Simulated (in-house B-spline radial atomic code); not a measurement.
# La⁴⁶⁺: ionisation energy by several methods

Wanted: one ionisation energy, La⁴⁶⁺ to configuration [He] 2s2 2p6, up the ladder of functionals.

Method: Dirac-Coulomb, several functionals; spherical all-electron atom at the radial basis limit. Code: in-house B-spline radial atomic code version 1.

## (1) Starting point

```
element       : lanthanum (Z = 57)
charge        : +46
electrons     : 11
configuration : [Ne] 3s1
nucleus       : Fermi, rms radius 4.855 fm
```

Outer shells as boxes (Hund's rule):

[Ne] 3s1
```
[Ne] core
3s [↑ ]
```

The boxes only draw the filling; these runs are spin-restricted and spherical.

## (2) LDA (VWN5)

Settings of the run:

```ini
Z = 57
electrons = 11.0
configuration = [Ne] 3s1
hamiltonian = dirac
method = lda,vwn
spin_polarised = False
nucleus = fermi
rms_radius = 4.855
mass_number = 139
atomic_mass = 138.906362927
speed_of_light = 137.035999084
```

From the run's result record (rounded, not every field):

```text
{
  "status": "converged",
  "scf [iteration, energy, orbital gradient]": [
    [1, -6367.05497755, 6.72],
    [2, -6389.98166454, 0.511],
    [3, -6390.0882025, 0.236],
    [4, -6390.11099457, 0.109],
    [5, -6390.11713837, 0.00836],
    [6, -6390.11717514, 1.87e-06],
    [7, -6390.11717514, 1.88e-08]
  ],
  "energy [hartree]": {"total": -6390.11717514, "kinetic": 6934.0299067, "nuclear": -13868.7455341, "coulomb": 640.710192807, "xc": -96.1117405577},
  "breit [hartree]": {"gaunt": 6.165262, "retardation": -0.5438564, "frequency_dependence": -0.07050871},
  "qed [hartree]": {"self_energy": 5.233725, "uehling": -0.7654195, "wichmann_kroll": 0.01988453},
  "recoil [hartree]": 0.01946806,
  "total_with_corrections [hartree]": -6380.05862002,
  "orbitals [hartree, bohr; first row names the columns]": [
    ["name", "occ", "eps", "<r>", "<r^2>", "<1/r>", "r_max", "density_at_nucleus", "small_component", "breit_shift", "self_energy", "hyperfine_A/g_I (MHz)"],
    ["1s1/2", 2.0, -1539.2111, 0.025069, 0.00085352, 61.991, 0.016085, 143610.0, 0.0444, 3.625, 2.2122, 60327000.0],
    ["2s1/2", 2.0, -336.65987, 0.10514, 0.013059, 14.857, 0.09034, 18417.0, 0.0099532, 0.39821, 0.29893, 7451800.0],
    ["2p1/2", 2.0, -325.70322, 0.088139, 0.0095286, 14.803, 0.068741, 605.46, 0.0099331, 0.65275, 0.0055514, 2348800.0],
    ["2p3/2", 4.0, -309.92421, 0.093925, 0.01069, 13.478, 0.073772, "-", 0.0093973, 0.44806, 0.029433, 339090.0],
    ["3s1/2", 1.0, -138.22018, 0.25194, 0.072358, 6.1031, 0.24061, 4928.4, 0.0039307, 0.098571, 0.08271, 1982200.0]
  ],
  "sum_r [bohr^k]": {"-1": 243.3173, "1": 1.064334, "2": 0.1619995},
  "density_at_nucleus [bohr^-3]": 330189.4,
  "ionisation_energy [hartree]": 139.740124,
  "ionisation_energy_with_corrections [hartree]": 139.58205
}
```

It took 0.28 s on 1 thread, shared host.

The run also solves the next ion with the same method; the record keeps the difference, ionisation_energy.

## (3) BP86, a GGA

The settings differ from step 2 so:

```diff
@@ -4,3 +4,3 @@
 hamiltonian = dirac
-method = lda,vwn
+method = b88,p86
 spin_polarised = False
```

Main fields:

```text
{
  "status": "converged",
  "iterations": 7,
  "energy [hartree]": {"total": -6397.66719576, "kinetic": 6943.91075266, "nuclear": -13878.9199969, "coulomb": 641.068041347, "xc": -103.725992843},
  "breit [hartree]": {"gaunt": 6.175776, "retardation": -0.5443407, "frequency_dependence": -0.07066013},
  "qed [hartree]": {"self_energy": 5.247049, "uehling": -0.7675183, "wichmann_kroll": 0.01993376},
  "recoil [hartree]": 0.01949517,
  "total_with_corrections [hartree]": -6387.58746084,
  "orbitals [hartree, bohr; first row names the columns]": [
    ["name", "occ", "eps", "<r>"],
    ["1s1/2", 2.0, -1540.9874, 0.025047],
    ["2s1/2", 2.0, -337.00813, 0.10504],
    ["2p1/2", 2.0, -325.91673, 0.088099],
    ["2p3/2", 4.0, -310.1152, 0.093882],
    ["3s1/2", 1.0, -138.2707, 0.25188]
  ],
  "sum_r [bohr^k]": {"-1": 243.4958, "1": 1.063784, "2": 0.1618486},
  "ionisation_energy [hartree]": 139.819596,
  "ionisation_energy_with_corrections [hartree]": 139.661222
}
```

It took 0.27 s on 1 thread, shared host.

## (4) All methods side by side

| method | rung | total energy (hartree) | ΔSCF (eV) | with Breit, QED, recoil (eV) | −ε highest (eV) | corrected ΔSCF less tabulated (eV) |
| --- | --- | --- | --- | --- | --- | --- |
| LDA (VWN5) | LDA | -6390.1172 | 3802.52 | 3798.22 | 3761.16 (3s1/2) | -1.78 |
| BP86 | GGA | -6397.6672 | 3804.69 | 3800.38 | 3762.54 (3s1/2) | +0.38 |

**Reading.** The tabulated ionisation energy is 3800 ± 4 eV (tabulated theoretical; NIST Atomic Spectra Database). BP86 comes nearest (+0.38 eV) and LDA (VWN5) is farthest (-1.78 eV, 0.047 %). The table's own uncertainty is as large as these misses, so the order means little. Open shells are averaged (over orientations, and over spins where the run is restricted), while tables refer to the lowest levels.

Members of this set that are not shown: 2 used exact exchange with fractional occupations of an open shell, which is unsound here.

Cost against accuracy (CPU time on one thread of a shared host; * marks runs that also wrote radial tables):

| method | CPU time | miss (eV) |
| --- | --- | --- |
| BP86 | 0.27 s | +0.38 |
| LDA (VWN5) | 0.28 s | -1.78 |
